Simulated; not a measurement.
# ZnS: stress in a strained cell, part 2 of 2

Aim: deform ZnS (equal xy, yz and zx engineering shear strains of -1 %) and compute stress, forces and field gradients with LAPW, PAW and all-electron datasets made for the crystal.

DFT PBEsol; a database cell (COD). «Crystal datasets» are all-electron PAW datasets made for this crystal. The steps go on from the part before.

### Step 5. Datasets made for this crystal

input.yaml

```yaml
crystal:
  lattice:
    - [-0.0270465, 2.69112675, 2.69112675]
    - [2.69112675, -0.0270465, 2.69112675]
    - [2.69112675, 2.69112675, -0.0270465]
  atoms:
    - { symbol: Zn, position: [0.0, 0.0, 0.0] }
    - { symbol: S, position: [0.75, 0.75, 0.75] }
kpoints:
  mp_grid: { grid: [9, 9, 9] }
scf:
  occupations: { method: fermi_dirac, width: 0.01 }
hamiltonian:
  xc: pbesol
  pseudopotentials: { kind: all_electron, datasets: crystal }
output:
  forces: true
  stress: true
  eigenvalues: true
  efg: { contact_densities: true }
```

Started as:

```
$ dft run input.yaml --threads 1 --pin off --max-ram 3072MiB --backend cpu --events-out ev --progress --plain --runs-dir out
```

What it wrote:

```text
hamiltonian.pseudopotentials.datasets: crystal makes datasets for this crystal and solves the spheres of its atoms anew in each pass: cutoff 300.0 eV, the density's 1200.0 eV; for an error of 0.50 meV an atom under PBE, 1.0 meV for the cell; an energy difference from a run of another recipe may be off by several times the error for the cell, under r2SCAN by more, where some 0.1 meV an atom stays at smaller errors; S in spheres of 1.053 Å, 6 of its electrons in bands; Zn in spheres of 1.259 Å, 12 of its electrons in bands, 8 on its site; only band paths and densities of states list, in semicore columns, the levels of the semicore shells that are solved separately: 3s of Zn, 3p of Zn
Engine: dft
Pseudopotentials: kind: all_electron
Pseudopotential: Zn, paw, valence charge 20, recommended cutoff 300 eV (normal), Koelling and Harmon's equation, gaussian nucleus
Pseudopotential: S, paw, valence charge 6, recommended cutoff 300 eV (normal), Koelling and Harmon's equation, gaussian nucleus
Functional definition: PBEsol
  exchange = pbesol_x
  correlation = pbesol_c
Crystal: 2 atoms, lattice volume = 39.567 Å³
Basis set: ecut = 300 eV, 459 PW (Γ), exchange–correlation on 48×48×48 points (8 copies of the dense FFT grid, shifted against one another)
Bands: 13, of which v1, the nominal top of the filled ones, is band 9 counted from 1 (8 counted from 0)
Symmetry: 6 space group operations
Space group: R3m (ITA 160), of the structure as read, at distance tolerance 3.4e-5 Å
k-points: 85 of 729 (time reversal used)
Non-local potential: Zn, projectors of the file, l = 0: 1, l = 1: 1, l = 2: 2
Non-local potential: S, projectors of the file, l = 0: 1, l = 1: 1, l = 2: 2
PAW form: soft (Blöchl's): semilocal exchange-correlation on the pseudo side does not see the compensation charge
PAW one-centre angular grid: Zn, 590 points (default); XC on its mesh's 1895 points in the sphere
PAW one-centre angular grid: S, 110 points (default); XC on its mesh's 1899 points in the sphere
Initial density: superposition of atomic densities (neutral atoms: chi_scale 0, normalization atom)
Initial wavefunctions: pseudopotential atomic-orbital guess
Functional: x = pbesol(κ = 0.804, μ = 0.12345679012345678), c = pbesol(β = 0.046)
iter 1 solved again at ethr=6.60e-3 eV; its pass at ethr=1.00e-1 eV (dr2=1.19e0 eV) is discarded
SCF iter   1: F=—  HF=-59682.388193 eV  |F-HF|=—  |Δ(HF+E_count)|=         —  Δρ=4.25e-2  dr2=1.15e0  ethr=6.60e-3  ⟨swp⟩=2.1  Hψ=6121  notcnv=0
preconditioner: auto → none  [insulator: Δε(μ)=2.147 eV  Ē_g=11.465 eV  σ=0.010 eV  W_gap=1.00  n_scr=14 (ndim 8)  ℏωp=25.0 eV  f_vac=0.000  D(μ)=0.00/eV (n_scr^D=0)  ε∞_Penn≈5.8]
iter 2 solved again at ethr=4.94e-4 eV; its pass at ethr=6.42e-3 eV (dr2=8.89e-2 eV) is discarded
SCF iter   2: F=—  HF=-59682.111249 eV  |F-HF|=—  |Δ(HF+E_count)|=   2.77e-1  Δρ=1.82e-2  dr2=8.97e-2  ethr=4.94e-4  ⟨swp⟩=2.1  Hψ=5264  notcnv=0
SCF iter   3: F=—  HF=-59682.069432 eV  |F-HF|=—  |Δ(HF+E_count)|=   4.18e-2  Δρ=9.51e-3  dr2=2.87e-2  ethr=4.94e-4  ⟨swp⟩=3.0  Hψ=3230  notcnv=0
SCF iter   4: F=—  HF=-59682.064155 eV  |F-HF|=—  |Δ(HF+E_count)|=   5.28e-3  Δρ=4.21e-3  dr2=7.11e-3  ethr=1.59e-4  ⟨swp⟩=3.0  Hψ=3399  notcnv=0
SCF iter   5: F=—  HF=-59682.061315 eV  |F-HF|=—  |Δ(HF+E_count)|=   2.84e-3  Δρ=1.12e-3  dr2=4.54e-4  ethr=3.95e-5  ⟨swp⟩=2.5  Hψ=2283  notcnv=0  defer=1
SCF iter   6: F=—  HF=-59682.062065 eV  |F-HF|=—  |Δ(HF+E_count)|=   7.50e-4  Δρ=2.23e-4  dr2=1.18e-5  ethr=2.52e-6  ⟨swp⟩=3.1  Hψ=3424  notcnv=0  defer=3
SCF iter   7: F=—  HF=-59682.062064 eV  |F-HF|=—  |Δ(HF+E_count)|=   7.80e-7  Δρ=4.93e-5  dr2=4.79e-7  ethr=6.53e-8  ⟨swp⟩=3.0  Hψ=2392  notcnv=0  defer=1
SCF iter   8: F=-59682.062064 eV  HF=-59682.062064 eV  |F-HF|=3.14e-8  |Δ(HF+E_count)|=   1.49e-7  Δρ=9.06e-6  dr2=3.97e-8  ethr=2.66e-9  ⟨swp⟩=3.0  Hψ=2085  notcnv=0  defer=1
SCF 1 converged in 8 iterations: F = -59682.062064 eV  dr2 = 3.97e-8
  Residual-converged pass: ⟨swp⟩=4.0  Hψ=3085  notcnv=0  max |occ|·‖R‖ = 5.2e-6 eV (tolerance 5.3e-6 eV)  dr2=4.08e-8  dr2_onsite=2.88e-8  max |Δocc| = 0.0e0
SCF converged after 8 iterations
Free energy (F): -59682.062064 eV
Harris-Foulkes:  -59682.062064 eV  (|F-HF|=3.14e-8)
Internal energy: -59682.062064 eV  (E = F + TS)
E sigma→0 (E₀):  -59682.062064 eV
Past the cutoff: the bands carry plane waves up to 1.75 times it, of which those up to 1.5 times it add -0.000168 eV an atom, each by itself; the spheres take 0.000229 eV an atom off the energy for waves past 1.75 times it
By the cutoff:   a pressure is off by up to 0.007 GPa (1.2 times the spheres' own share and the shells' term, over an atom's volume, and 0.004 GPa: a bound that held against runs at twice the plane waves)
Past the cutoffs: a stress includes 0.0018 GPa for waves and charges beyond them, in addition to the slope of what the spheres take
In the spheres:  the bands' charges fall short by 2.1e-6 e at most (sound up to 1e-3), those of shells solved beside the bands by 1.5e-8 e (sound up to 5e-4)
Fermi energy:    8.168994 eV
--- Per-component energies (eV) ---
  The terms above E_closure are by the made datasets' own strengths, without shells solved beside the bands.
--- Forces (eV/Å), atoms counted from 1 ---
  atom   1  Zn     0.05380358     0.05380358     0.05380358
  atom   2  S     -0.05381192    -0.05381192    -0.05381192
  max |Σ_I F_I| component: 8.34e-6 eV/Å
--- Stress (GPa, compression-positive) ---
       -2.140052       0.675272       0.675272
        0.675272      -2.140052       0.675272
        0.675272       0.675272      -2.140052
  P = ⅓ Tr σ = -2.1401 GPa (-21.401 kbar)
  It holds what live shells' own plane waves past their cutoff add
--- PAW observables at the nuclei: V_zz in 10²¹ V/m², potentials from the cell's mean, atoms counted from 1 ---
  atom   1  Zn V_zz =    -0.586029   η = 0.0000   by run symmetry: allowed
            electrostatic potential = -3939.711506 V   contact ρ = 166337.375583 e/Å³
  atom   2  S  V_zz =    -0.305215   η = 0.0000   by run symmetry: allowed
            electrostatic potential = -1631.261435 V   contact ρ = 19716.172549 e/Å³
--- Band table (eV; the first three rows and the last of 85) ---
  k-point 0: bands = ["-5.9599", "0.8021", "0.8138", "0.8138", "1.3055", "1.3055", "7.1550", "7.1550", "7.2049", "9.1330", "13.3811"]
  k-point 1: bands = ["-5.8671", "0.8101", "0.8222", "0.8301", "1.3039", "1.3044", "6.2019", "7.0398", "7.0803", "9.8654", "13.3089"]
  k-point 2: bands = ["-5.6164", "0.8368", "0.8611", "0.8681", "1.3046", "1.3061", "4.6706", "6.7729", "6.8033", "10.4998", "13.6926"]
  k-point 84: bands = ["-4.9467", "0.9353", "0.9571", "1.2926", "1.3309", "1.5145", "1.9942", "5.6540", "6.1231", "10.8633", "13.4597"]
```

It took 12 s on 1 thread of Intel Xeon 6975P-C (Granite Rapids), shared host; peak memory 0.67 GiB.

This run gives: pressure -2.14 GPa; gap on the k mesh 1.93 eV (an odd mesh misses the zone boundary); largest force 0.093 eV/Å; Vzz Zn1 -0.59 (η = 0.00), S2 -0.31 (η = 0.00) (10²¹ V/m²).

### Step 6. Stress and forces compared

Stress (GPa, compression positive):

| method | xx | yy | zz | yz | xz | xy |
| --- | --- | --- | --- | --- | --- | --- |
| LAPW | -2.14 | -2.14 | -2.14 | 0.67 | 0.67 | 0.67 |
| PAW | -2.14 | -2.14 | -2.14 | 0.68 | 0.68 | 0.68 |
| crystal datasets | -2.14 | -2.14 | -2.14 | 0.68 | 0.68 | 0.68 |

Forces (eV/Å):

| atom | LAPW x | LAPW y | LAPW z | PAW x | PAW y | PAW z | crystal datasets x | crystal datasets y | crystal datasets z |
| --- | --- | --- | --- | --- | --- | --- | --- | --- | --- |
| Zn1 | 0.054 | 0.054 | 0.054 | 0.054 | 0.054 | 0.054 | 0.054 | 0.054 | 0.054 |
| S2 | -0.054 | -0.054 | -0.054 | -0.054 | -0.054 | -0.054 | -0.054 | -0.054 | -0.054 |

```
          method  pressure (GPa)  gap on the k mesh (eV)  largest force (eV/Å)  Vzz Zn1 (10²¹ V/m²)  Vzz S2 (10²¹ V/m²)  SCF cycles, all passes
            LAPW           -2.14                    1.93                 0.093                    –                   –                       7
             PAW           -2.14                    1.92                 0.093                -0.58               -0.30                       6
crystal datasets           -2.14                    1.93                 0.093                -0.59               -0.31                       8
```

### Step 7. Outcome

What follows sums up all 2 parts.

```
                                 quantity                                              value
                                 pressure  LAPW -2.14, PAW -2.14, crystal datasets -2.14 GPa
largest shear or deviatoric stress (LAPW)                                           0.67 GPa
```

The largest part of the stress beyond the pressure is 0.67 GPa in size; the atoms are carried along and not relaxed. No run of the undeformed cell stands beside it, so the pressure holds what the given cell had before the change. PAW: stress within 0.01 GPa of LAPW, forces within 1 meV/Å. Crystal datasets: stress within 0.01 GPa of LAPW, forces within 1 meV/Å.
